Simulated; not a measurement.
# HfB: two normal modes frozen in, part 3 of 3

A grid of calculations on HfB (Fm-3m, No. 225; 2 atoms in the cell), to see where the energy is lowest and how it rises around there.

DFT PBEsol, scalar-relativistic, plane waves, PAW. The steps go on from the part before.

## (15) Changing settings: lower_state_search standard, accuracy high, ecutwfc left out

Contents of input.yaml:

```yaml
crystal:
  lattice:
    - [0.0, 2.3936993068, 2.3936993068]
    - [2.3936993068, 0.0, 2.3936993068]
    - [2.3936993068, 2.3936993068, 0.0]
  atoms:
    - { symbol: Hf, position: [0.4995230658, 0.5004769342, 0.5004769342] }
    - { symbol: B, position: [0.0078748404, -0.0078748404, -0.0078748404] }
kpoints:
  mp_grid: { grid: [16, 16, 16] }
hamiltonian:
  xc: pbesol
  pseudopotentials: { kind: paw }
scf:
  occupations: { method: gaussian, width: 0.15 }
  lower_state_search: standard
output:
  forces: true
  eigenvalues: true
  stress: true
accuracy: high
```

On the command line:

```console
dft run input.yaml --threads 1 --pin off --max-ram 2048MiB --backend cpu --events-out ev --progress --plain --runs-dir out
```

Standard output (excerpt; [...] marks lines left out):

```text
Warning: RAYON_NUM_THREADS=1 ignored (pool sized by the plan → 1); use --threads N
[...]
Pseudopotentials: kind: paw
Pseudopotential: Hf, paw, valence charge 26, recommended cutoff 420 eV (normal), Hf.paw
Pseudopotential: B, paw, valence charge 3, recommended cutoff 420 eV (normal), B.paw
Functional definition: PBEsol
[...]
Crystal: 2 atoms, lattice volume = 27.431 Å³
[...]
  atom   2  B      0.33553123     0.00000000     0.00000000
[...]
--- Stress (GPa, compression-positive) ---
        0.371868       0.000000       0.000000
        0.000000      -0.008196       0.000000
        0.000000       0.000000      -0.008196
  P = ⅓ Tr σ = 0.1185 GPa (1.185 kbar)
--- Band table (eV; the first three rows and the last of 349) ---
  k-point 0: bands = ["-42.9281", "-11.4521", "-11.4506", "-11.4506", "7.0645", "7.0747", "7.0753", "7.0753", "7.1342", "7.1342", "7.1342", "8.1902", "19.3899", "19.3899", "19.4185", "20.8518", "21.1704", "21.1705", "21.1705"]
[...]
```

Run time: 41 s. Hardware: 1 thread of Arm Neoverse N1, shared host; peak memory 0.47 GiB.

```csv
run,ending,energy change,pressure (GPa),gap (eV),force (eV/Å),cycles,time
step 14,converged,0,0.1,0.00,0.34,7,57 s
variant,converged,+1.0 meV/atom,0.1,0.00,0.34,9,41 s
```

Changing the search for lower states, accuracy level and cutoff moves the energy by +1.0 meV/atom.

## (16) Grid point (−0.113 Å, −0.075 Å)

Contents of input.yaml:

```yaml
crystal:
  lattice:
    - [0.0, 2.3936993068, 2.3936993068]
    - [2.3936993068, 0.0, 2.3936993068]
    - [2.3936993068, 2.3936993068, 0.0]
  atoms:
    - { symbol: Hf, position: [0.4995230658, 0.5023821407, 0.5004769342] }
    - { symbol: B, position: [0.0078748404, -0.0393324256, -0.0078748404] }
basis:
  ecutwfc: 520.0
kpoints:
  mp_grid: { grid: [16, 16, 16] }
hamiltonian:
  xc: pbesol
  pseudopotentials: { kind: paw }
scf:
  occupations: { method: gaussian, width: 0.15 }
output:
  forces: true
  stress: true
  eigenvalues: true
```

On the command line:

```console
dft run input.yaml --threads 1 --pin off --max-ram 2048MiB --backend cpu --events-out ev --progress --plain --runs-dir out
```

Standard output (excerpt; [...] marks lines left out):

```text
Warning: RAYON_NUM_THREADS=1 ignored (pool sized by the plan → 1); use --threads N
[...]
[... 4 set-up lines as earlier in the session ...]
[...]
Crystal: 2 atoms, lattice volume = 27.431 Å³
[...]
  atom   2  B      1.06947955     0.00000000     0.68205071
[...]
--- Stress (GPa, compression-positive) ---
        2.966025       0.000000      -0.798290
        0.000000      -0.365314       0.000000
       -0.798290       0.000000       1.108998
  P = ⅓ Tr σ = 1.2366 GPa (12.366 kbar)
--- Band table (eV; the first three rows and the last of 1098) ---
  k-point 0: bands = ["-42.9315", "-11.4647", "-11.4571", "-11.4517", "7.0540", "7.0592", "7.0641", "7.0654", "7.1231", "7.1234", "7.1242", "8.2030", "19.1014", "19.1343", "19.4098", "20.2113", "20.8740", "21.4925", "21.8408"]
[...]
```

It took 2.3 min on 1 thread of Arm Neoverse N1, shared host; peak memory 0.98 GiB.

On the map this point reads 89 meV.

## (17) The run at (−0.075 Å, 0.000 Å)

input.yaml, as its differences from that of step 16:

```diff
@@ -6,4 +6,4 @@
   atoms:
-    - { symbol: Hf, position: [0.4995230658, 0.5023821407, 0.5004769342] }
-    - { symbol: B, position: [0.0078748404, -0.0393324256, -0.0078748404] }
+    - { symbol: Hf, position: [0.4990473968, 0.5009526032, 0.5009526032] }
+    - { symbol: B, position: [0.0157287926, -0.0157287926, -0.0157287926] }
 basis:
```

On the command line:

```console
dft run input.yaml --threads 1 --pin off --max-ram 2048MiB --backend cpu --events-out ev --progress --plain --runs-dir out
```

Standard output (excerpt; [...] marks lines left out):

```text
[...]
SCF converged after 7 iterations
Free energy (F): -15751.544095 eV
[...]
E sigma→0 (E₀):  -15751.538898 eV
Entropy (-TS):   -0.010393 eV (-5.197 meV/atom)
Fermi energy:    17.410813 eV
[...]
--- Forces (eV/Å), atoms counted from 1 ---
  atom   1  Hf    -0.68877924    -0.00000000     0.00000000
  atom   2  B      0.68878086     0.00000000     0.00000000
[...]
--- Stress (GPa, compression-positive) ---
        1.393205       0.000000       0.000000
        0.000000      -0.107221       0.000000
        0.000000       0.000000      -0.107221
  P = ⅓ Tr σ = 0.3929 GPa (3.929 kbar)
--- Band table (eV; the first three rows and the last of 349) ---
  k-point 0: bands = ["-42.9299", "-11.4571", "-11.4512", "-11.4512", "7.0548", "7.0634", "7.0658", "7.0658", "7.1244", "7.1244", "7.1245", "8.1932", "19.3124", "19.3124", "19.4213", "20.5597", "21.1729", "21.2592", "21.2592"]
[...]
```

Wall time 43 s (1 thread of Arm Neoverse N1, shared host); peak memory 0.52 GiB.

Energy on the map's scale: 27 meV.

## (18) All points together

10 points were computed, 39 more follow by symmetry. Energies in meV, from the relaxed high-symmetry cell:

```
amplitude of mode 6 (471 cm⁻¹), largest displacement (Å) ↓, amplitude of mode 4 (471 cm⁻¹), largest displacement (Å) →  −0.113  −0.075  −0.038  0.000  0.038  0.075  0.113
                                                                                                                 0.113     124      89      69     62     69     89    124
                                                                                                                 0.075      89      54      34     27     34     54     89
                                                                                                                 0.038      69      34      13      7     13     34     69
                                                                                                                 0.000      62      27       7      0      7     27     62
                                                                                                                −0.038      69      34      13      7     13     34     69
                                                                                                                −0.075      89      54      34     27     34     54     89
                                                                                                                −0.113     124      89      69     62     69     89    124
```

The pressure (GPa) at each point:

| amplitude of mode 6 (471 cm⁻¹), largest displacement (Å) ↓, amplitude of mode 4 (471 cm⁻¹), largest displacement (Å) → | −0.113 | −0.075 | −0.038 | 0.000 | 0.038 | 0.075 | 0.113 |
| --- | --- | --- | --- | --- | --- | --- | --- |
| 0.113 | 1.70 | 1.24 | 0.96 | 0.87 | 0.96 | 1.24 | 1.70 |
| 0.075 | 1.24 | 0.77 | 0.49 | 0.39 | 0.49 | 0.77 | 1.24 |
| 0.038 | 0.96 | 0.49 | 0.20 | 0.11 | 0.20 | 0.49 | 0.96 |
| 0.000 | 0.87 | 0.39 | 0.11 | 0.02 | 0.11 | 0.39 | 0.87 |
| −0.038 | 0.96 | 0.49 | 0.20 | 0.11 | 0.20 | 0.49 | 0.96 |
| −0.075 | 1.24 | 0.77 | 0.49 | 0.39 | 0.49 | 0.77 | 1.24 |
| −0.113 | 1.70 | 1.24 | 0.96 | 0.87 | 0.96 | 1.24 | 1.70 |

## (19) Results

The summary covers parts 1 to 3. Changes of volume or cell count from the first structure of part 1.

```
                                                                                        quantity                                                                                 value
                                                                     relaxed cell (conventional)             a = 4.787 Å, b = 4.787 Å, c = 4.787 Å, α = 90.00°, β = 90.00°, γ = 90.00°
                                                                            space group (0.01 Å)                                                                       Fm-3m (No. 225)
                                                                                          volume                                                                         13.72 Å³/atom
                                                                                    lowest point                                                             (0.000 Å, 0.000 Å), 0 meV
                                                                          highest computed point                                        (−0.113 Å, −0.113 Å), 124 meV above the lowest
                                                                                           modes                                                                  6 from 0 to 471 cm⁻¹
                                                                                  pressure (GPa)  0.02 at (0.000 Å, 0.000 Å) to 1.70 at (−0.113 Å, −0.113 Å); 0.02 at the lowest point
                                                                             time for all points                                                       14 min on 1 thread, shared host
                               step 5, run with dispersion d4, ecutwfc left out (against step 4)                               -159.9 meV/atom; the pressure goes from 0.0 to -2.1 GPa
step 15, run with lower_state_search standard, accuracy high, ecutwfc left out (against step 14)                                                                         +1.0 meV/atom
```

**Reading.** Relaxation raised the volume by 11.3 %. A change this large, from a start under high stress, points beyond the functional: the entry may be disordered, lack atoms or hold sites in another order than in this ordered cell, or the electronic state differs. No mode of this cell is imaginary beyond 10 cm⁻¹; other wave vectors were not probed. The lowest computed point is at (0.000 Å, 0.000 Å), which is the relaxed high-symmetry cell itself. No other kind of well shows on this grid. The highest computed point, (−0.113 Å, −0.113 Å), lies 124 meV above the lowest. Round the minimum the two coordinates are nearly uncoupled. Spin-orbit coupling is left out for Hf.
